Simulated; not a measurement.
# CH₃Cl₂F₂NW: single points with varied inputs

How do the results and run time of CH₃Cl₂F₂NW respond when the settings are drawn wide?

Method: the settings change from run to run; program: unnamed code, Gaussian basis.

**1. The relaxed structure**

An earlier PBE0-D4 in a triple-zeta def2 set relaxation fixed the geometry. W takes a core potential in def2 sets; no spin-orbit term is included.

SMILES `C[N]=[W]([F])([F])([Cl])[Cl]`, 10 atoms, charge 0, spin multiplicity 1.

Atoms are counted from 1 here; the program's logs count them from 0.

Bond lengths: C1–N2 1.413 Å, C1–H8 1.094 Å, C1–H9 1.094 Å, C1–H10 1.093 Å, N2–W3 1.700 Å, W3–F4 1.870 Å, W3–F5 1.870 Å, W3–Cl6 2.297 Å, W3–Cl7 2.297 Å. Angles: N2–C1–H8 109.7°, N2–C1–H9 109.7°, N2–C1–H10 110.1°, H8–C1–H9 109.1°, H8–C1–H10 109.1°, H9–C1–H10 109.1°, C1–N2–W3 178.9°, N2–W3–F4 105.1°, N2–W3–F5 105.1°, N2–W3–Cl6 102.6°, N2–W3–Cl7 102.6°, F4–W3–F5 84.0°, F4–W3–Cl6 86.5°, F4–W3–Cl7 152.2°, F5–W3–Cl6 152.2°, F5–W3–Cl7 86.5°, Cl6–W3–Cl7 89.8°.

**2. SPW92/def2-TZVP**

Options: atoms shaken by 0.03 Å, relativity set to none.

in.yaml reads:

```yaml
crystal:
  periodic: [false, false, false]
  atoms:
    - {symbol: C, position_ang: [0.518495, -1.714015, -0.037377]}
    - {symbol: N, position_ang: [0.072542, -0.366223, 0.014449]}
    - {symbol: W, position_ang: [-0.408888, 1.243988, -0.065343]}
    - {symbol: F, position_ang: [-2.284288, 1.194960, 0.012591]}
    - {symbol: F, position_ang: [-0.653147, 1.724242, -1.816353]}
    - {symbol: Cl, position_ang: [-0.515449, 1.748956, 2.233976]}
    - {symbol: Cl, position_ang: [1.547396, 2.358662, -0.197987]}
    - {symbol: H, position_ang: [1.542989, -1.735005, -0.394385]}
    - {symbol: H, position_ang: [0.465637, -2.182932, 0.910622]}
    - {symbol: H, position_ang: [-0.125286, -2.336949, -0.695595]}
basis:
  gaussian: {orbitals: def2-TZVP}
hamiltonian: {xc: {name: SPW92}, pseudopotentials: {relativity: none}}
output: {forces: true}
```

The run is started by

```
> dft run in.yaml --threads 4 --pin off --events-out ev --progress --plain --max-ram 11315MiB
```

The program printed:

```text
Functional definition: SPW92
  name "SPW92"
  cite "Dirac, Proc. Camb. Phil. Soc. 26, 376 (1930) doi:10.1017/S0305004100016108"
  cite "Slater, Phys. Rev. 81, 385 (1951) doi:10.1103/PhysRev.81.385"
  cite "Perdew & Wang, Phys. Rev. B 45, 13244 (1992) doi:10.1103/PhysRevB.45.13244"
  exchange = slater_x
  correlation = pw_c
1615 factors; their error is unknown
mean field evaluation 1: about -34731.3978 eV, gradient 1.0e2 eV
mean field evaluation 2: about -34435.6815 eV, gradient 3.3e2 eV
mean field evaluation 4: about -34742.7564 eV, gradient 6.8e1 eV
mean field evaluation 8: about -34751.9345 eV, gradient 1.6e0 eV
mean field evaluation 16: about -34751.9192 eV, gradient 1.1e-1 eV
mean field -34751.91921446 eV, -1277.1094754347 hartree, gradient 3.0e-5 eV, S^2 0.000000; 0 other end points of the search recorded, 0 dependent functions left out
the calculation of the forces begins
reference -34751.91925775 eV, -1277.1094770254 hartree; 41, 41 occupied and 215, 215 virtual orbitals, 1615 factors
Total energy: -34751.91925775 eV, -1277.1094770254 hartree
Atom 0 at     0.518495    -1.714015    -0.037377 Å, force    -0.799378     0.913916    -1.179710 eV/Å
Atom 1 at     0.072542    -0.366223     0.014449 Å, force     0.737936    -2.775880    -0.350339 eV/Å
Atom 2 at    -0.408888     1.243988    -0.065343 Å, force    -1.112804     2.003465     2.284984 eV/Å
Atom 3 at    -2.284288     1.194960     0.012591 Å, force     0.194109    -0.025646    -0.078463 eV/Å
Atom 4 at    -0.653147     1.724242    -1.816353 Å, force    -0.223886     0.031967    -1.087509 eV/Å
Atom 5 at    -0.515449     1.748956     2.233976 Å, force     0.033667    -0.147659    -0.866993 eV/Å
Atom 6 at     1.547396     2.358662    -0.197987 Å, force     0.481971     0.186965     0.031237 eV/Å
Atom 7 at     1.542989    -1.735005    -0.394385 Å, force     0.538299    -0.088322    -0.233224 eV/Å
Atom 8 at     0.465637    -2.182932     0.910622 Å, force     0.010235    -0.437376     1.580239 eV/Å
Atom 9 at    -0.125286    -2.336949    -0.695595 Å, force     0.139853     0.338570    -0.100220 eV/Å
Dipole moment:     0.319283    -0.748937    -0.128940 e Å
```

Wall time 2.7 s (4 threads of Arm Neoverse V2, shared host).

Largest force 3.236 eV/Å, dipole 3.96 D.

**3. BLYP/ANO-RCC-VTZP**

in.yaml reads:

```yaml
crystal:
  periodic: [false, false, false]
  atoms:
    - {symbol: C, position_ang: [0.498702, -1.720377, -0.036219]}
    - {symbol: N, position_ang: [0.072450, -0.373701, -0.045378]}
    - {symbol: W, position_ang: [-0.420059, 1.253274, -0.032868]}
    - {symbol: F, position_ang: [-2.288757, 1.196944, 0.025174]}
    - {symbol: F, position_ang: [-0.684596, 1.696860, -1.830611]}
    - {symbol: Cl, position_ang: [-0.504322, 1.733299, 2.212274]}
    - {symbol: Cl, position_ang: [1.574118, 2.382733, -0.191828]}
    - {symbol: H, position_ang: [1.539133, -1.780152, -0.367476]}
    - {symbol: H, position_ang: [0.422158, -2.124196, 0.977143]}
    - {symbol: H, position_ang: [-0.125726, -2.315882, -0.707312]}
basis:
  gaussian: {orbitals: ANO-RCC-VTZP}
hamiltonian: {xc: {name: BLYP}}
output: {forces: true}
```

The command is unchanged.

The program printed:

```text
Functional definition: BLYP
  name "BLYP"
  cite "Becke, Phys. Rev. A 38, 3098 (1988) doi:10.1103/PhysRevA.38.3098"
  cite "Lee, Yang & Parr, Phys. Rev. B 37, 785 (1988) doi:10.1103/PhysRevB.37.785"
  parameter beta = 0.0042
  parameter a = 0.04918
  parameter b = 0.132
  parameter c = 0.2533
  parameter d = 0.349
  exchange = b88_x(beta = beta)
  correlation = lyp_c(a = a, b = b, c = c, d = d)
2695 factors; their error is unknown
mean field evaluation 1: about -472491.4295 eV, gradient 1.3e2 eV
mean field evaluation 2: about -472108.6228 eV, gradient 4.6e2 eV
mean field evaluation 4: about -472506.2416 eV, gradient 7.9e1 eV
mean field evaluation 8: about -472516.9923 eV, gradient 1.9e0 eV
mean field evaluation 16: about -472516.9546 eV, gradient 1.8e-2 eV
mean field -472516.95461816 eV, -17364.6777987221 hartree, gradient 6.4e-5 eV, S^2 0.000000; 0 other end points of the search recorded, 0 dependent functions left out
the calculation of the forces begins
reference -472516.95508119 eV, -17364.6778157383 hartree; 71, 71 occupied and 263, 263 virtual orbitals, 2695 factors
Total energy: -472516.95508119 eV, -17364.6778157383 hartree
Relativity: scalar
Atom 0 at     0.498702    -1.720377    -0.036219 Å, force     0.097113    -0.330388    -0.005768 eV/Å
Atom 1 at     0.072450    -0.373701    -0.045378 Å, force     0.238105    -0.855853    -0.024142 eV/Å
Atom 2 at    -0.420059     1.253274    -0.032868 Å, force     0.093405     0.798746     0.296978 eV/Å
Atom 3 at    -2.288757     1.196944     0.025174 Å, force    -0.888100    -0.017631     0.013307 eV/Å
Atom 4 at    -0.684596     1.696860    -1.830611 Å, force    -0.140883     0.215260    -0.850394 eV/Å
Atom 5 at    -0.504322     1.733299     2.212274 Å, force    -0.055209     0.146705     0.641367 eV/Å
Atom 6 at     1.574118     2.382733    -0.191828 Å, force     0.562290     0.339587    -0.072965 eV/Å
Atom 7 at     1.539133    -1.780152    -0.367476 Å, force     0.156425    -0.059234    -0.045769 eV/Å
Atom 8 at     0.422158    -2.124196     0.977143 Å, force     0.004451    -0.106299     0.137252 eV/Å
Atom 9 at    -0.125726    -2.315882    -0.707312 Å, force    -0.067597    -0.130892    -0.089866 eV/Å
Dipole moment:     0.279579    -0.745360     0.041501 e Å
```

Run time: 24 s. Hardware: 4 threads of Arm Neoverse V2, shared host; peak memory 1.4 GiB.

Largest force 0.889 eV/Å, dipole 3.83 D.

**4. wB97/def2-SVPD**

This run has coordinates scaled by 1.12, the search for lower states set to off.

in.yaml reads:

```yaml
crystal:
  periodic: [false, false, false]
  atoms:
    - {symbol: C, position_ang: [0.558546, -1.926823, -0.040565]}
    - {symbol: N, position_ang: [0.081144, -0.418545, -0.050824]}
    - {symbol: W, position_ang: [-0.470466, 1.403666, -0.036812]}
    - {symbol: F, position_ang: [-2.563408, 1.340577, 0.028195]}
    - {symbol: F, position_ang: [-0.766748, 1.900483, -2.050284]}
    - {symbol: Cl, position_ang: [-0.564840, 1.941295, 2.477747]}
    - {symbol: Cl, position_ang: [1.763012, 2.668661, -0.214848]}
    - {symbol: H, position_ang: [1.723829, -1.993770, -0.411573]}
    - {symbol: H, position_ang: [0.472817, -2.379099, 1.094401]}
    - {symbol: H, position_ang: [-0.140813, -2.593788, -0.792190]}
basis:
  gaussian: {orbitals: def2-SVPD}
hamiltonian: {xc: {name: wB97}}
scf: {lower_state_search: off}
output: {forces: true}
```

Same command.

The program printed:

```text
Functional definition: wB97
  name "wB97"
  cite "Chai & Head-Gordon, J. Chem. Phys. 128, 084106 (2008) doi:10.1063/1.2834918"
  cite "Becke, J. Chem. Phys. 107, 8554 (1997) doi:10.1063/1.475007"
  parameter omega = 0.4/bohr
  parameter cx1 = 1.13116
  parameter cx2 = -2.74915
  parameter cx3 = 12.0900
  parameter cx4 = -5.71642
  parameter css1 = -2.55352
  parameter css2 = 11.8926
  parameter css3 = -26.9452
  parameter css4 = 17.0927
  parameter cos1 = 3.99051
  parameter cos2 = -17.0066
  parameter cos3 = 1.07292
  parameter cos4 = 8.88211
  # The coefficients of nought are those of the uniform gas.
  exchange = spin_sum(e_x_unif_sr(omega)*poly(b97_u_x, 1, cx1, cx2, cx3, cx4)) + exact_x_lr(omega)
  correlation = spin_sum(e_c_pw_same_spin*poly(b97_u_same, 1, css1, css2, css3, css4))
      + integral(e_c_pw_opposite_spin*poly(b97_u_opposite, 1, cos1, cos2, cos3, cos4))
these checks for a lower state are left out or cut short: stability, starts, cluster_reference, orbital_swaps, neighbouring_geometries, increment
1774 factors; their error is unknown
724 factors; integrals over basis functions are off by at most 4.0e-5 eV
mean field evaluation 1: about -34848.7047 eV, gradient 9.0e1 eV
mean field evaluation 2: about -34702.4310 eV, gradient 2.9e2 eV
mean field evaluation 4: about -34867.7914 eV, gradient 9.2e0 eV
mean field evaluation 8: about -34867.9702 eV, gradient 4.3e-1 eV
mean field evaluation 16: about -34867.8935 eV, gradient 3.1e-3 eV
mean field -34867.89352927 eV, -1281.3714528935 hartree, gradient 4.6e-6 eV, S^2 0.000000; 0 other end points of the search recorded, 0 dependent functions left out
the calculation of the forces begins
reference -34867.89351234 eV, -1281.3714522716 hartree; 41, 41 occupied and 158, 158 virtual orbitals, 1774 factors
Total energy: -34867.89351234 eV, -1281.3714522716 hartree
Atom 0 at     0.558546    -1.926823    -0.040565 Å, force     0.026728    -0.048620     0.010624 eV/Å
Atom 1 at     0.081144    -0.418545    -0.050824 Å, force    -1.446584     5.114174     0.135944 eV/Å
Atom 2 at    -0.470466     1.403666    -0.036812 Å, force     0.335617    -6.032899    -1.331478 eV/Å
Atom 3 at    -2.563408     1.340577     0.028195 Å, force     4.248546     0.164834    -0.065012 eV/Å
Atom 4 at    -0.766748     1.900483    -2.050284 Å, force     0.655933    -0.954852     4.091080 eV/Å
Atom 5 at    -0.564840     1.941295     2.477747 Å, force     0.150039    -0.610071    -3.062244 eV/Å
Atom 6 at     1.763012     2.668661    -0.214848 Å, force    -2.725488    -1.509076     0.263143 eV/Å
Atom 7 at     1.723829    -1.993770    -0.411573 Å, force    -3.003189     0.473515     0.921561 eV/Å
Atom 8 at     0.472817    -2.379099     1.094401 Å, force     0.115313     1.433578    -2.832603 eV/Å
Atom 9 at    -0.140813    -2.593788    -0.792190 Å, force     1.643084     1.969417     1.868985 eV/Å
Dipole moment:     0.397796    -1.196967     0.022317 e Å
Checks for a lower state left out: stability, starts, cluster_reference, orbital_swaps, neighbouring_geometries, increment
```

Run time: 8 s. Hardware: 4 threads of Arm Neoverse V2, shared host.

Largest force 6.187 eV/Å, dipole 6.06 D.

**5. SVWN5/def2-mTZVP**

in.yaml reads:

```yaml
crystal:
  periodic: [false, false, false]
  atoms:
    - {symbol: C, position_ang: [0.498702, -1.720377, -0.036219]}
    - {symbol: N, position_ang: [0.072450, -0.373701, -0.045378]}
    - {symbol: W, position_ang: [-0.420059, 1.253274, -0.032868]}
    - {symbol: F, position_ang: [-2.288757, 1.196944, 0.025174]}
    - {symbol: F, position_ang: [-0.684596, 1.696860, -1.830611]}
    - {symbol: Cl, position_ang: [-0.504322, 1.733299, 2.212274]}
    - {symbol: Cl, position_ang: [1.574118, 2.382733, -0.191828]}
    - {symbol: H, position_ang: [1.539133, -1.780152, -0.367476]}
    - {symbol: H, position_ang: [0.422158, -2.124196, 0.977143]}
    - {symbol: H, position_ang: [-0.125726, -2.315882, -0.707312]}
basis:
  gaussian: {orbitals: def2-mTZVP}
hamiltonian: {xc: {name: SVWN5}}
```

Launched as before.

The program printed:

```text
Functional definition: SVWN5
  name "SVWN5"
  cite "Dirac, Proc. Camb. Phil. Soc. 26, 376 (1930) doi:10.1017/S0305004100016108"
  cite "Slater, Phys. Rev. 81, 385 (1951) doi:10.1103/PhysRev.81.385"
  cite "Vosko, Wilk & Nusair, Can. J. Phys. 58, 1200 (1980) doi:10.1139/p80-159"
  exchange = slater_x
  correlation = vwn5_c
1540 factors; their error is unknown
mean field evaluation 1: about -34729.7425 eV, gradient 1.1e2 eV
mean field evaluation 2: about -34425.9368 eV, gradient 3.3e2 eV
mean field evaluation 4: about -34740.7341 eV, gradient 7.3e1 eV
mean field evaluation 8: about -34751.2017 eV, gradient 1.6e0 eV
mean field evaluation 16: about -34751.1580 eV, gradient 2.6e-2 eV
mean field -34751.15798745 eV, -1277.0815008579 hartree, gradient 6.5e-5 eV, S^2 0.000000; 0 other end points of the search recorded, 0 dependent functions left out
reference -34751.15803141 eV, -1277.0815024734 hartree; 41, 41 occupied and 124, 124 virtual orbitals, 1540 factors
Total energy: -34751.15803141 eV, -1277.0815024734 hartree
```

Run time: 1.4 s. Hardware: 4 threads of Arm Neoverse V2, shared host.

**6. PBEsol/def2-TZVP**

Options: charge -1, multiplicity 2, high accuracy.

Changes to in.yaml since step 5:

```diff
@@ -14,3 +14,6 @@
 basis:
-  gaussian: {orbitals: def2-mTZVP}
-hamiltonian: {xc: {name: SVWN5}}
+  gaussian: {orbitals: def2-TZVP}
+total_charge: -1
+magnetization: {spin_polarized: true, initial_magnetization: 1}
+hamiltonian: {xc: {name: PBEsol}}
+accuracy: high
```

Launched as before.

The program printed:

```text
Functional definition: PBEsol
  name "PBEsol"
  cite "Perdew et al., Phys. Rev. Lett. 100, 136406 (2008) doi:10.1103/PhysRevLett.100.136406"
  cite "Perdew, Burke & Ernzerhof, Phys. Rev. Lett. 77, 3865 (1996) doi:10.1103/PhysRevLett.77.3865"
  parent pbesol
  exchange = pbesol_x
  correlation = pbesol_c
4478 factors; integrals over basis functions are off by at most 5.3e-8 eV
mean field evaluation 1: about -34798.4038 eV, gradient 5.4e1 eV
mean field evaluation 2: about -34656.3930 eV, gradient 1.7e2 eV
mean field evaluation 4: about -34809.2023 eV, gradient 1.6e1 eV
mean field evaluation 8: about -34810.2351 eV, gradient 7.6e-1 eV
mean field evaluation 16: about -34810.2372 eV, gradient 6.5e-4 eV
mean field evaluation 32: about -34810.2372 eV, gradient 2.8e-8 eV
mean field -34810.23716788 eV, -1279.2526206936 hartree, gradient 2.8e-8 eV, S^2 0.753491; 3 other end points of the search recorded, 0 dependent functions left out
reference -34810.23717252 eV, -1279.2526208638 hartree; 42, 41 occupied and 214, 215 virtual orbitals, 4478 factors
Total energy: -34810.23717252 eV, -1279.2526208638 hartree
```

Wall time 29 s (4 threads of Arm Neoverse V2, shared host); peak memory 1.9 GiB.

⟨S²⟩ 0.753.

(Continued in part 2 of 2.)
